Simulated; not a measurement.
# An interface of SrTiO3 on Ge, part 3 of 4

The task, for Ge: strain SrTiO3 to the base's plane, then build the interface, and read its line-up and energy.

DFT r2SCAN, scalar-relativistic, plane waves, PAW. Earlier steps stand in the parts before.

**6. Changing settings: occupations.method tetrahedron_uncorrected, chi_scale 0.0, width left out**

Input file input.yaml:

```yaml
crystal:
  lattice:
    - [4.0127279012, 0.0, 0.0]
    - [0.0, 4.0127279012, 0.0]
    - [0.0, 0.0, 3.847841656]
  atoms:
    - { symbol: Sr, position: [0.0, 0.0, 0.0] }
    - { symbol: Ti, position: [0.5, 0.5, 0.5] }
    - { symbol: O, position: [0.0, 0.5, 0.5] }
    - { symbol: O, position: [0.5, 0.0, 0.5] }
    - { symbol: O, position: [0.5, 0.5, 0.0] }
basis:
  ecutwfc: 500
kpoints:
  mp_grid: { grid: [9, 9, 9] }
hamiltonian:
  xc: r2scan
scf:
  occupations: { method: tetrahedron_uncorrected }
  initial_density: { chi_scale: 0.0 }
output:
  forces: true
  eigenvalues: true
  stress: true
```

The run is started by

```
$ dft run input.yaml --threads 8 --pin off --max-ram 20480MiB --backend cpu --events-out ev --progress --plain --runs-dir out
```

Standard output:

```text
Warning: RAYON_NUM_THREADS=8 ignored (pool sized by the plan → 8); use --threads N
Engine: dft, x86_64-unknown-linux-gnu
Pseudopotentials: kind: paw
Pseudopotential: Sr, paw, valence charge 10, recommended cutoff 500 eV (meta_gga), Sr.paw
Pseudopotential: Ti, paw, valence charge 12, recommended cutoff 500 eV (meta_gga), Ti.paw
Pseudopotential: O, paw, valence charge 6, recommended cutoff 500 eV (meta_gga), O.paw
Functional definition: r2SCAN
  parameter k0 = 0.174
  parameter k1 = 0.065
  parameter a1 = 4.9479
  exchange = r2scan_x(k0 = k0, k1 = k1, a1 = a1)
  correlation = r2scan_c
Crystal: 5 atoms, lattice volume = 61.958 Å³
Basis set: ecut = 500 eV, 1583 PW (Γ), exchange–correlation on 120×120×120 points (64 copies of the dense FFT grid, shifted against one another)
Bands: 25, of which v1, the nominal top of the filled ones, is band 20 counted from 1 (19 counted from 0)
Symmetry: 16 space group operations
Space group: P4/mmm (ITA 123), of the structure as read, at distance tolerance 4.0e-5 Å
k-points: 75 of 729
Non-local potential: Sr, projectors of the file, l = 0: 3, l = 1: 2, l = 2: 2
Non-local potential: Ti, projectors of the file, l = 0: 3, l = 1: 2, l = 2: 3, l = 3: 1
Non-local potential: O, projectors of the file, l = 0: 2, l = 1: 2, l = 2: 1
PAW form: soft (Blöchl's): semilocal exchange-correlation on the pseudo side does not see the compensation charge
PAW frozen core: Sr, regenerated for the run's functional (the file was generated under x = pbe(κ = 0.804, μ = 0.2195149727645171), c = pbe(β = 0.06672455060314922))
PAW frozen core: Ti, regenerated for the run's functional (the file was generated under x = pbe(κ = 0.804, μ = 0.2195149727645171), c = pbe(β = 0.06672455060314922))
PAW frozen core: O, regenerated for the run's functional (the file was generated under x = pbe(κ = 0.804, μ = 0.2195149727645171), c = pbe(β = 0.06672455060314922))
PAW one-centre angular grid: Sr, 302 points (default); XC on 160 Gauss nodes
PAW one-centre angular grid: Ti, 590 points (default); XC on 160 Gauss nodes
PAW one-centre angular grid: O, 302 points (default); XC on 160 Gauss nodes
Initial density: superposition of atomic densities (chi_scale 0, normalization cell)
Initial wavefunctions: pseudopotential atomic-orbital guess
Functional: x = r2scan, c = r2scan; τ floored in thin density (d = 2e-4 eV/Å³)
SCF iter   1: F=—  HF=-7780.695040 eV  |F-HF|=—  |Δ(HF+E_count)|=         —  Δρ=1.90e-1  dr2=2.49e1  dr2_τ=1.80e0  ethr=3.10e-3  ⟨swp⟩=7.3  Hψ=9855  notcnv=0
preconditioner: auto → Resta (q_TF=auto, 2.536 Å⁻¹)  ε∞=3.7  [insulator: Δε(μ)=6.604 eV  Ē_g=15.695 eV  n_scr=18 (ndim 8)  ℏωp=25.8 eV  f_vac=0.000  ε∞_Penn≈3.7]
SCF iter   2: F=—  HF=-7774.730016 eV  |F-HF|=—  |Δ(HF+E_count)|=    5.97e0  Δρ=7.41e-2  dr2=1.77e0  dr2_τ=1.15e0  ethr=3.10e-3  ⟨swp⟩=4.0  Hψ=5408  notcnv=0  defer=75
SCF iter   3: F=—  HF=-7774.688276 eV  |F-HF|=—  |Δ(HF+E_count)|=   4.17e-2  Δρ=3.10e-2  dr2=5.17e-1  dr2_τ=2.17e-2  ethr=3.10e-3  ⟨swp⟩=2.3  Hψ=3482  notcnv=0  defer=75
SCF iter   4: F=—  HF=-7774.712464 eV  |F-HF|=—  |Δ(HF+E_count)|=   2.42e-2  Δρ=2.37e-2  dr2=4.35e-1  dr2_τ=2.66e-2  ethr=1.29e-3  ⟨swp⟩=3.1  Hψ=3847  notcnv=0  defer=75
SCF iter   5: F=—  HF=-7774.651140 eV  |F-HF|=—  |Δ(HF+E_count)|=   6.13e-2  Δρ=1.28e-2  dr2=1.34e-1  dr2_τ=3.51e-3  ethr=1.09e-3  ⟨swp⟩=2.1  Hψ=2543  notcnv=0  defer=75
SCF iter   6: F=—  HF=-7774.625609 eV  |F-HF|=—  |Δ(HF+E_count)|=   2.55e-2  Δρ=2.58e-3  dr2=5.09e-3  dr2_τ=4.73e-4  ethr=3.34e-4  ⟨swp⟩=2.8  Hψ=3229  notcnv=0  defer=75
SCF iter   7: F=—  HF=-7774.625222 eV  |F-HF|=—  |Δ(HF+E_count)|=   3.86e-4  Δρ=1.55e-3  dr2=1.75e-3  dr2_τ=7.08e-5  ethr=1.27e-5  ⟨swp⟩=2.2  Hψ=2777  notcnv=0  defer=75
SCF iter   8: F=—  HF=-7774.624923 eV  |F-HF|=—  |Δ(HF+E_count)|=   2.99e-4  Δρ=6.06e-4  dr2=2.81e-4  dr2_τ=1.06e-5  ethr=4.39e-6  ⟨swp⟩=2.2  Hψ=2677  notcnv=0  defer=75
SCF iter   9: F=—  HF=-7774.624866 eV  |F-HF|=—  |Δ(HF+E_count)|=   5.70e-5  Δρ=2.54e-5  dr2=4.49e-7  dr2_τ=3.44e-8  ethr=7.03e-7  ⟨swp⟩=2.3  Hψ=2767  notcnv=0  defer=75
SCF iter  10: F=—  HF=-7774.624865 eV  |F-HF|=—  |Δ(HF+E_count)|=   8.26e-7  Δρ=1.02e-5  dr2=5.33e-8  dr2_τ=6.80e-9  ethr=2.50e-10  ⟨swp⟩=10.6  Hψ=10098  notcnv=0
SCF iter  11: F=-7774.624865 eV  HF=-7774.624865 eV  |F-HF|=1.32e-9  |Δ(HF+E_count)|=   4.27e-9  Δρ=1.55e-6  dr2=1.73e-9  dr2_τ=3.02e-10  ethr=1.33e-10  ⟨swp⟩=2.2  Hψ=6892  notcnv=0
SCF 1 converged in 11 iterations: F = -7774.624865 eV  dr2 = 1.73e-9
SCF converged after 11 iterations
Free energy (F): -7774.624865 eV
Harris-Foulkes:  -7774.624865 eV  (|F-HF|=1.32e-9)
Internal energy: -7774.624865 eV  (E = F + TS)
E sigma→0 (E₀):  -7774.624865 eV
Fermi energy:    9.081588 eV
--- Per-component energies (eV) ---
  E_band       = -263.432808
  E_kinetic    = 1047.436031
  E_local      = -2434.061712  (includes V_loc(G=0)·N_el)
  E_nonlocal   = 344.119704
  E_hartree    = 849.765609
  E_xc         = -480.452762
  E_vxc        = -632.812867  (∫ρ·V_xc dr)
  E_paw        = -4248.743118  (= ΣΔE_a)
  E_vpaw       = -326.830786  (= ΣTr[D̂ρ^β])
  E_aug_tail   = 0.003192  (compensation charges beyond the density's cutoff)
  E_vtau       = 39.181629  (kinetic-family band-sum trace: ∫τ·v_τ [+ j·A + Jᵃ·Aᵃ] dr)
  E_ewald      = -2852.196494
  E_core_change = -0.495316  (= ΣΔE_core)
  E_smearing   = -0.000000  (= −TS)
  E_closure    = -0.000000  (closes the sum)
  Σ components = -7774.624865   (vs F -7774.624865, Δ=0.00e0)
--- Forces (eV/Å), atoms counted from 1 ---
  atom   1  Sr    -0.00000000    -0.00000000     0.00000000
  atom   2  Ti     0.00000000     0.00000000     0.00000000
  atom   3  O      0.00000000     0.00000000     0.00000000
  atom   4  O      0.00000000     0.00000000     0.00000000
  atom   5  O      0.00000000     0.00000000     0.00000000
  max |Σ_I F_I| component: 1.05e-28 eV/Å
--- Stress (GPa, compression-positive) ---
       -9.283058       0.000000       0.000000
        0.000000      -9.283058       0.000000
        0.000000       0.000000      -0.000613
  P = ⅓ Tr σ = -6.1889 GPa (-61.889 kbar)
--- Band table (eV; the first three rows and the last of 75) ---
  k-point 0: bands = ["-49.7406", "-24.9207", "-24.8851", "-24.8851", "-24.7484", "-9.2101", "-8.3090", "-8.1373", "-6.1295", "-6.1295", "-6.0774", "6.1895", "6.1895", "6.3986", "7.9263", "7.9263", "8.0724", "8.7247", "8.7247", "8.7462", "11.2491", "11.3165", "11.3165", "13.3198", "13.6175"]
  k-point 1: bands = ["-49.7404", "-24.9368", "-24.8847", "-24.8847", "-24.7399", "-9.1692", "-8.3294", "-8.1324", "-6.1232", "-6.1232", "-6.0171", "6.1856", "6.1856", "6.1872", "7.7532", "7.7532", "7.9593", "8.3748", "8.6429", "8.6429", "11.2683", "11.6076", "11.6076", "13.3210", "13.9932"]
  k-point 2: bands = ["-49.7399", "-24.9738", "-24.8836", "-24.8836", "-24.7222", "-9.1122", "-8.3148", "-8.1198", "-6.1074", "-6.1074", "-5.8771", "5.6269", "6.1836", "6.1836", "7.3463", "7.3463", "7.6765", "7.6943", "8.5090", "8.5090", "11.3177", "12.2439", "12.2439", "13.3240", "14.7365"]
  k-point 74: bands = ["-49.7373", "-25.0047", "-24.9315", "-24.9314", "-24.6981", "-8.0567", "-7.9413", "-7.9035", "-6.3411", "-6.2887", "-6.2522", "4.4440", "4.9284", "5.2198", "5.3126", "5.3542", "5.6903", "8.9810", "9.0489", "9.0816", "13.5153", "13.7480", "13.7520", "16.6414", "16.7716"]
```

Wall time 3.2 s (8 threads of Intel Xeon Platinum 8488C (Sapphire Rapids), shared host); peak memory 0.62 GiB.

```
    run     ending       energy change  pressure (GPa)  gap (eV)  force (eV/Å)  cycles   time
 step 5  converged                   0            -6.2      2.17          0.00       9  5.6 s
variant  converged  0.0 meV/atom (σ→0)            -6.2      2.17          0.00      11  3.2 s
```

The changed input (smearing and start) leaves the energy the same to the digits printed.

**7. Building the stack**

10 atoms of SrTiO3 (100) lie on 6 atoms of Ge (100), repeated as a superlattice. The planes that meet are Ge and TiO2 at one interface, Ge and SrO at the other. The film is shifted by (0, 0) of the plane's vectors.

The stack as built. Its planes from the bottom up:

```
plane  atoms per cell  height over the lowest (Å)
    1              Ge                        0.00
    2              Ge                        1.42
    3              Ge                        2.84
    4              Ge                        4.26
    5              Ge                        5.67
    6              Ge                        7.09
    7            TiO2                        9.97
    8             SrO                       11.90
    9            TiO2                       13.82
   10             SrO                       15.75
```

[end of part 3 of 4]
